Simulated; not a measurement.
# Cd2SiO4: the cell at several levels of theory

How does the equilibrium cell of Cd2SiO4, database structure depend on the functional? It is relaxed with PBE and r2SCAN.

Code: an electronic-structure code. PAW datasets, plane waves, zero pressure. Calculated at 0 K for a non-magnetic cell.

## (1) The cell

Space group Fddd (No. 70), orthorhombic; conventional cell a = 6.018 Å, b = 9.836 Å, c = 11.923 Å, 12.60 Å³ an atom. Cd has 6 O at 2.21–2.45 Å; Si has 4 O at 1.64 Å; O has 1 Si at 1.64 Å and 3 Cd at 2.21–2.45 Å.

Coordinates:

Space group Fddd:1 (No. 70). a = 6.018 Å, b = 9.836 Å, c = 11.923 Å, α = 90.00°, β = 90.00°, γ = 90.00°
```
atom  site  symmetry       x       y       z
  Cd   16f       .2.  0.7500  0.0658  0.2500
  Si    8a       222  0.7500  0.7500  0.2500
   O   32h         1  0.9057  0.8538  0.3237
```

## (2) PBE: cell and atoms

input.yaml reads:

```yaml
crystal:
  lattice:
    - [0.0, 4.9182278508, 5.9613236934]
    - [3.0089195443, 0.0, 5.9613236934]
    - [3.0089195443, 4.9182278508, 0.0]
  atoms:
    - { symbol: Cd, position: [0.56578149, 0.93421851, 0.56578149] }
    - { symbol: Cd, position: [0.93421851, 0.56578149, 0.93421851] }
    - { symbol: Cd, position: [0.68421851, 0.31578149, 0.68421851] }
    - { symbol: Cd, position: [0.31578149, 0.68421851, 0.31578149] }
    - { symbol: Si, position: [0.25, 0.25, 0.25] }
    - { symbol: Si, position: [0.0, 0.0, 0.0] }
    - { symbol: O, position: [0.2717782, 0.37553894, 0.43583314] }
    - { symbol: O, position: [0.91684972, 0.43583314, 0.37553894] }
    - { symbol: O, position: [0.43583314, 0.91684972, 0.2717782] }
    - { symbol: O, position: [0.37553894, 0.2717782, 0.91684972] }
    - { symbol: O, position: [0.9782218, 0.87446106, 0.81416686] }
    - { symbol: O, position: [0.33315028, 0.81416686, 0.87446106] }
    - { symbol: O, position: [0.87446106, 0.9782218, 0.33315028] }
    - { symbol: O, position: [0.81416686, 0.33315028, 0.9782218] }
kpoints:
  mp_grid: { grid: [6, 6, 6] }
hamiltonian:
  xc: pbe
scf:
  occupations: { method: fermi_dirac, width: 0.02 }
relax:
  f_tol: 0.005
  cell: {}
output:
  write_density: true
  write_potential: true
  elf: true
  volumetric_format: npy
```

Standard output:

```text
Engine: dft, x86_64-unknown-linux-gnu
Pseudopotentials: kind: paw
Pseudopotential: Cd, paw, valence charge 20, recommended cutoff 420 eV (normal), Cd.paw
Pseudopotential: Si, paw, valence charge 4, recommended cutoff 420 eV (normal), Si.paw
Pseudopotential: O, paw, valence charge 6, recommended cutoff 420 eV (normal), O.paw
Functional definition: PBE
  parameter kappa = 0.804
  parameter beta = 0.06672455060314922
  exchange = pbe_x(kappa = kappa, mu = beta*pi^2/3)
  correlation = pbe_c(beta = beta)
Crystal: 14 atoms, lattice volume = 176.438 Å³
Basis set: ecut = 420 eV, 3445 PW (Γ), exchange–correlation on 108×90×80 points (8 copies of the dense FFT grid, shifted against one another)
Bands: 82, of which v1, the nominal top of the filled ones, is band 68 counted from 1 (67 counted from 0)
Symmetry: 8 space group operations
Space group: Fddd (ITA 70), of the structure as read, at distance tolerance 5.6e-5 Å
k-points: 46 of 216
Non-local potential: Cd, projectors of the file, l = 0: 3, l = 1: 2, l = 2: 2, l = 3: 1
Non-local potential: Si, projectors of the file, l = 0: 2, l = 1: 2, l = 2: 2
Non-local potential: O, projectors of the file, l = 0: 2, l = 1: 2, l = 2: 1
PAW form: soft (Blöchl's): semilocal exchange-correlation on the pseudo side does not see the compensation charge
PAW one-centre angular grid: Cd, 590 points (default); XC on 64 Gauss nodes
PAW one-centre angular grid: Si, 110 points (default); XC on 64 Gauss nodes
PAW one-centre angular grid: O, 110 points (default); XC on 64 Gauss nodes
Initial density: superposition of atomic densities (neutral atoms: chi_scale 0, normalization atom), corrected by the library's trained network
Initial wavefunctions: pseudopotential atomic-orbital guess
Functional: x = pbe(κ = 0.804, μ = 0.2195149727645171), c = pbe(β = 0.06672455060314922)
SCF iter   1: F=—  HF=-38834.563719 eV  |F-HF|=—  |Δ(HF+E_count)|=         —  Δρ=1.37e-3  dr2=1.47e-3  ethr=1.77e-3  ⟨swp⟩=6.0  Hψ=15121  notcnv=0  defer=21
preconditioner: auto → Resta (q_TF=auto, 2.612 Å⁻¹)  ε∞=5.1  [insulator: Δε(μ)=1.612 eV  Ē_g=14.072 eV  σ=0.020 eV  W_gap=1.00  n_scr=50 (ndim 8)  ℏωp=28.5 eV  f_vac=0.036  D(μ)=0.00/eV (n_scr^D=0)  ε∞_Penn≈5.1]
SCF iter   2: F=—  HF=-38834.566473 eV  |F-HF|=—  |Δ(HF+E_count)|=   2.75e-3  Δρ=7.30e-4  dr2=4.19e-4  ethr=1.08e-6  ⟨swp⟩=2.8  Hψ=6889  notcnv=0  defer=309
SCF iter   3: F=—  HF=-38834.567888 eV  |F-HF|=—  |Δ(HF+E_count)|=   1.41e-3  Δρ=1.98e-4  dr2=5.25e-5  ethr=3.08e-7  ⟨swp⟩=2.0  Hψ=5409  notcnv=0  defer=309
SCF iter   4: F=—  HF=-38834.569897 eV  |F-HF|=—  |Δ(HF+E_count)|=   2.01e-3  Δρ=7.16e-5  dr2=1.05e-5  ethr=3.86e-8  ⟨swp⟩=2.0  Hψ=5487  notcnv=0  defer=309
SCF iter   5: F=—  HF=-38834.569899 eV  |F-HF|=—  |Δ(HF+E_count)|=   2.01e-6  Δρ=4.11e-5  dr2=3.05e-6  ethr=7.75e-9  ⟨swp⟩=2.0  Hψ=5763  notcnv=0  defer=309
SCF iter   6: F=-38834.569899 eV  HF=-38834.569899 eV  |F-HF|=2.97e-8  |Δ(HF+E_count)|=   3.58e-7  Δρ=6.71e-6  dr2=8.34e-8  ethr=7.35e-11  ⟨swp⟩=7.1  Hψ=25180  notcnv=0
SCF 1 converged in 6 iterations: F = -38834.569899 eV  dr2 = 8.34e-8
relax step   1: F+E_penalty+E_count = -38834.56989918 eV  Δ(F+E_penalty+E_count) = +0.000e0 eV  max|allowed force component| = 2.061e-1 eV/Å  Δτ_max = 0.0000 Å  P = +4.513 GPa  Ω = 176.438 Å³  (6 SCF iters, dr2 threshold 1.00e-7 eV, accepted)
[... from here on, the SCF cycles and remarks between the steps are left out ...]
relax step   2: F+E_penalty+E_count = -38834.60963803 eV  Δ(F+E_penalty+E_count) = -3.974e-2 eV  max|allowed force component| = 2.215e-1 eV/Å  Δτ_max = 0.0152 Å  P = +0.502 GPa  Ω = 182.378 Å³  energy of the carried Pulay correction = -2.072e-2 eV  (6 SCF iters, dr2 threshold 1.40e-6 eV, accepted)
relax step   3: F+E_penalty+E_count = -38834.62502208 eV  Δ(F+E_penalty+E_count) = -1.538e-2 eV  max|allowed force component| = 5.082e-2 eV/Å  Δτ_max = 0.0090 Å  P = +0.086 GPa  Ω = 181.965 Å³  energy of the carried Pulay correction = -1.930e-2 eV  (5 SCF iters, dr2 threshold 1.40e-6 eV, accepted)
relax step   4: F+E_penalty+E_count = -38834.62625307 eV  Δ(F+E_penalty+E_count) = -1.231e-3 eV  max|allowed force component| = 1.460e-2 eV/Å  Δτ_max = 0.0031 Å  P = -0.029 GPa  Ω = 181.953 Å³  energy of the carried Pulay correction = -1.926e-2 eV  (5 SCF iters, dr2 threshold 1.73e-7 eV, accepted)
relax step   5: F+E_penalty+E_count = -38834.62653628 eV  Δ(F+E_penalty+E_count) = -2.832e-4 eV  max|allowed force component| = 5.741e-3 eV/Å  Δτ_max = 0.0050 Å  P = -0.034 GPa  Ω = 182.026 Å³  energy of the carried Pulay correction = -1.951e-2 eV  (6 SCF iters, dr2 threshold 8.41e-8 eV, accepted)
relax step   6: F+E_penalty+E_count = -38834.62669545 eV  Δ(F+E_penalty+E_count) = -1.592e-4 eV  max|allowed force component| = 4.530e-3 eV/Å  Δτ_max = 0.0005 Å  P = -0.017 GPa  Ω = 182.035 Å³  energy of the carried Pulay correction = -1.954e-2 eV  (4 SCF iters, dr2 threshold 1.19e-7 eV, accepted)
relax step   7: F+E_penalty+E_count = -38834.62664508 eV  Δ(F+E_penalty+E_count) = +5.036e-5 eV  max|allowed force component| = 8.233e-4 eV/Å  Δτ_max = 0.0004 Å  P = -0.006 GPa  Ω = 182.058 Å³  energy of the carried Pulay correction = -1.962e-2 eV  (5 SCF iters, dr2 threshold 1.15e-8 eV, accepted)
relax step   8: F+E_penalty+E_count = -38834.65066141 eV  Δ(F+E_penalty+E_count) = -2.402e-2 eV  max|allowed force component| = 1.045e-3 eV/Å  Δτ_max = 0.0000 Å  P = +0.206 GPa  Ω = 182.058 Å³  stress off target by 2.63e-1 GPa  SCF on the basis re-selected at this cell (its energy is not comparable with the rows above)  (6 SCF iters)
relax step   9: F+E_penalty+E_count = -38834.64949896 eV  Δ(F+E_penalty+E_count) = +1.162e-3 eV  max|allowed force component| = 2.286e-3 eV/Å  Δτ_max = 0.0024 Å  P = -0.020 GPa  Ω = 182.498 Å³  energy of the carried Pulay correction = -1.573e-3 eV  (5 SCF iters, dr2 threshold 1.73e-7 eV, accepted)
relax step  10: F+E_penalty+E_count = -38834.65104730 eV  Δ(F+E_penalty+E_count) = -1.548e-3 eV  max|allowed force component| = 2.294e-3 eV/Å  Δτ_max = 0.0000 Å  P = -0.014 GPa  Ω = 182.498 Å³  stress off target by 3.30e-2 GPa  SCF on the basis re-selected at this cell (its energy is not comparable with the rows above)  (6 SCF iters)
basis re-selected at this cell: Δ(F+E_penalty+E_count) = -1.548e-3 eV, ΔP = +0.006 GPa vs the last step (what re-selecting the basis moved, of the pressure what is left beyond the Pulay correction that the steps carried, after the strain that the cell walked since its last selection, with what the two solves' SCF thresholds leave and, on support functions, any second-order correction that the steps lacked; it is no measure of the basis error at this ecutwfc). This SCF's stress stands 3.30e-2 GPa from its target on what of the cell is left free (relax.cell.stress_tol is 5.00e-2 GPa) and its largest allowed force component is 2.29e-3 eV/Å (relax.f_tol is 5.00e-3 eV/Å): within both
SCF converged after 6 iterations
Free energy (F): -38834.651047 eV
Harris-Foulkes:  -38834.651047 eV  (|F-HF|=7.28e-11)
Internal energy: -38834.651047 eV  (E = F + TS)
E sigma→0 (E₀):  -38834.651047 eV
Fermi energy:    9.087513 eV
--- Per-component energies (eV) ---
  E_band       = -1779.515851
  E_kinetic    = 3518.084368
  E_local      = -16189.988869  (includes V_loc(G=0)·N_el)
  E_nonlocal   = 576.260284
  E_hartree    = 7258.882445
  E_xc         = -1407.863927
  E_vxc        = -1733.668314  (∫ρ·V_xc dr)
  E_paw        = -18634.292271  (= ΣΔE_a)
  E_vpaw       = -2467.987772  (= ΣTr[D̂ρ^β])
  E_aug_tail   = 0.019657  (compensation charges beyond the density's cutoff)
  E_ewald      = -13955.752734
  E_smearing   = -0.000000  (= −TS)
  E_closure    = -0.000000  (closes the sum)
  Σ components = -38834.651047   (vs F -38834.651047, Δ=0.00e0)
--- Forces (eV/Å), atoms counted from 1 ---
  atom   1  Cd     0.00000000    -0.00119714     0.00000000
  atom   2  Cd     0.00000000     0.00119714     0.00000000
  atom   3  Cd     0.00000000     0.00119714     0.00000000
  atom   4  Cd     0.00000000    -0.00119714     0.00000000
  atom   5  Si    -0.00000000     0.00000000     0.00000000
  atom   6  Si     0.00000000    -0.00000000     0.00000000
  atom   7  O     -0.00071354    -0.00229407     0.00102645
  atom   8  O     -0.00071354     0.00229407    -0.00102645
  atom   9  O      0.00071354    -0.00229407    -0.00102645
  atom  10  O      0.00071354     0.00229407     0.00102645
  atom  11  O      0.00071354     0.00229407    -0.00102645
  atom  12  O      0.00071354    -0.00229407     0.00102645
  atom  13  O     -0.00071354    -0.00229407    -0.00102645
  atom  14  O     -0.00071354     0.00229407     0.00102645
  max |Σ_I F_I| component: 4.34e-18 eV/Å
--- Stress (GPa, compression-positive) ---
       -0.015388       0.000000      -0.000000
        0.000000       0.007781       0.000000
       -0.000000       0.000000      -0.032996
  P = ⅓ Tr σ = -0.0135 GPa (-0.135 kbar)
--- Band table (eV; the first three rows and the last of 46) ---
  k-point 0: bands = ["-91.7540", "-91.7539", "-91.7536", "-91.7535", "-52.9066", "-52.9065", "-52.9054", "-52.9050", "-52.8709", "-52.8709", "-52.8638", "-52.8637", "-52.7736", "-52.7725", "-52.7709", "-52.7703", "-10.1182", "-9.7106", "-8.7169", "-8.6608", "-8.5297", "-8.4917", "-8.3982", "-8.3307", "0.9090", "1.1286", "1.4662", "1.5240", "1.6484", "1.7825", "1.8932", "1.8979", "2.0088", "2.0303", "2.0464", "2.1093", "2.1126", "2.1607", "2.2009", "2.2429", "2.3319", "2.3516", "2.3803", "2.5068", "2.8839", "3.5626", "3.8865", "4.0977", "4.3565", "4.8447", "5.1204", "5.3021", "5.4639", "5.6922", "5.8666", "5.9905", "6.3730", "6.4231", "6.6785", "6.7713", "7.2439", "7.3106", "7.4918", "7.6020", "7.6448", "7.7762", "8.2137", "8.2208", "9.8254", "13.5464", "13.9481", "14.3450", "14.5662", "15.7287", "15.7952", "16.1323", "17.3480", "17.3937", "17.6227", "17.7226", "18.2730", "18.4640"]
[... 3 lines left out ...]
--- Relaxed structure (8 steps of the walk, 8 accepted, 2 SCFs on fresh bases) ---
  F+E_penalty+E_count = -38834.65104730 eV   max|allowed force component| = 2.294e-3 eV/Å   (the final SCF, on the basis selected at the relaxed cell)
  cell:  # Å, volume = 182.4984 Å³
    - [-5.26659131283501e-18, 5.007391887128448, 5.967848351460744]
    - [3.053513245914193, 6.31254964334801e-33, 5.967848351460744]
    - [3.053513245914193, 5.007391887128448, -2.658260203279069e-18]
  atoms:
    - { symbol: Cd, position: [0.5636649211295436, 0.9363350788704562, 0.5636649211295438] }
    - { symbol: Cd, position: [0.936335078870456, 0.5636649211295438, 0.9363350788704562] }
    - { symbol: Cd, position: [0.6863350788704561, 0.31366492112954375, 0.6863350788704561] }
    - { symbol: Cd, position: [0.31366492112954364, 0.6863350788704563, 0.31366492112954375] }
    - { symbol: Si, position: [0.24999999999999994, 0.25, 0.25] }
    - { symbol: Si, position: [-8.611057290903039e-21, -1.152485132105565e-20, -7.135064009231543e-21] }
    - { symbol: O, position: [0.272809351708671, 0.3755976955312686, 0.43366631076177126] }
    - { symbol: O, position: [0.9179266419982889, 0.4336663107617714, 0.37559769553126854] }
    - { symbol: O, position: [0.4336663107617713, 0.917926641998289, 0.27280935170867093] }
    - { symbol: O, position: [0.3755976955312685, 0.2728093517086711, 0.9179266419982888] }
    - { symbol: O, position: [0.9771906482913291, 0.8744023044687312, 0.8163336892382289] }
    - { symbol: O, position: [0.332073358001711, 0.8163336892382287, 0.8744023044687315] }
    - { symbol: O, position: [0.8744023044687316, 0.9771906482913287, 0.3320733580017108] }
    - { symbol: O, position: [0.816333689238229, 0.3320733580017107, 0.9771906482913288] }
```

Run time: 83 s. Hardware: 1 × NVIDIA H100 80GB HBM3 with 2 threads of AMD EPYC 7R13 (Zen 3), shared host; peak host memory 1.3 GiB.

Step by step:

| step | energy change (meV/atom) | largest force (eV/Å) | pressure (GPa) | volume (Å³/atom) |
| --- | --- | --- | --- | --- |
| 1 | 0.0 | 0.2061 | 4.51 | 12.603 |
| 2 | -2.8 | 0.2215 | 0.50 | 13.027 |
| 3 | -3.9 | 0.0508 | 0.09 | 12.997 |
| 4 | -4.0 | 0.0146 | -0.03 | 12.997 |
| 5 | -4.0 | 0.0057 | -0.03 | 13.002 |
| 6 | -4.1 | 0.0045 | -0.02 | 13.003 |
| 7 | -4.1 | 0.0008 | -0.01 | 13.004 |
| 8 | -5.8 | 0.0010 | 0.21 | 13.004 |
| 9 | -5.7 | 0.0023 | -0.02 | 13.036 |
| 10 | -5.8 | 0.0023 | -0.01 | 13.036 |

Steps 8, 10 solve the same cell on a plane-wave basis chosen anew, so the energy can jump there without a move.

The table lists every geometry solved, with passes on a fresh basis, whose energies don't compare exactly with the rows above.

|  | before | after | change |
| --- | --- | --- | --- |
| a (Å) | 6.018 | 6.107 | +1.48 % |
| b (Å) | 9.836 | 10.015 | +1.81 % |
| c (Å) | 11.923 | 11.936 | +0.11 % |
| volume (Å³/atom) | 12.603 | 13.036 | +3.43 % |
| shortest distance (Å) | 1.641 | 1.657 | +0.99 % |
| space group | Fddd | Fddd | same |

Density in a lattice plane of the grid's cell (edges 7.79 and 5.86 Å, at 0.314 of the third edge), which holds Cd and O.

Ten even steps from '0' (0.03 e/Å³) to '9' (22.74 e/Å³):
```
000000012200000000012200
000000001210000000001100
000000000000001210000000
000000000000001574100000
000000000000000499400000
000000000000000147510000
000000000000000001210000
000000110000000000000000
000000122000000000000000
000000012100000000000000
000000000000000000000000
000000000000000000000000
000000000000000000000000
000000000000000000000000
000000000000000000111000
000000011000000000122100
```
Columns run along the first of these edges and rows up along the second, over one cell in 24 and 16 even steps from the bottom left corner. Atoms in the plane (fractional): Cd at (0.69, 0.69), O at (0.82, 0.98).

ELF in the same plane.

Values, 10 rows by 12 columns:
```
0.22 0.14 0.09 0.65 0.68 0.78 0.23 0.20 0.11 0.54 0.78 0.80
0.32 0.10 0.11 0.10 0.75 0.82 0.26 0.42 0.51 0.17 0.48 0.75
0.08 0.05 0.08 0.07 0.05 0.31 0.15 0.39 0.88 0.56 0.12 0.09
0.04 0.06 0.43 0.63 0.24 0.02 0.03 0.16 0.51 0.60 0.22 0.10
0.50 0.16 0.53 0.78 0.84 0.35 0.02 0.05 0.15 0.28 0.14 0.50
0.78 0.66 0.33 0.82 0.65 0.79 0.10 0.02 0.05 0.06 0.15 0.73
0.80 0.83 0.19 0.53 0.81 0.78 0.26 0.02 0.04 0.03 0.04 0.59
0.56 0.61 0.24 0.12 0.31 0.39 0.16 0.04 0.25 0.38 0.12 0.06
0.05 0.10 0.19 0.75 0.68 0.13 0.04 0.04 0.48 0.80 0.76 0.20
0.10 0.08 0.16 0.77 0.73 0.64 0.09 0.05 0.27 0.77 0.45 0.71
```
Columns run along the first of these edges and rows up along the second, over one cell in 12 and 10 even steps from the bottom left corner. Atoms in the plane (fractional): Cd at (0.69, 0.69), O at (0.82, 0.98).

Both are smooth fields of the valence electrons: close to the nuclei they are not physical.

Outside the cores ELF peaks at 0.86 in the shell around O, 0.6 Å from O; 0.85 on the O–Si line, 0.7 Å from O; 0.85 beside O, off the lines to its neighbours, 0.6 Å from O.

(Continued in part 2 of 2.)
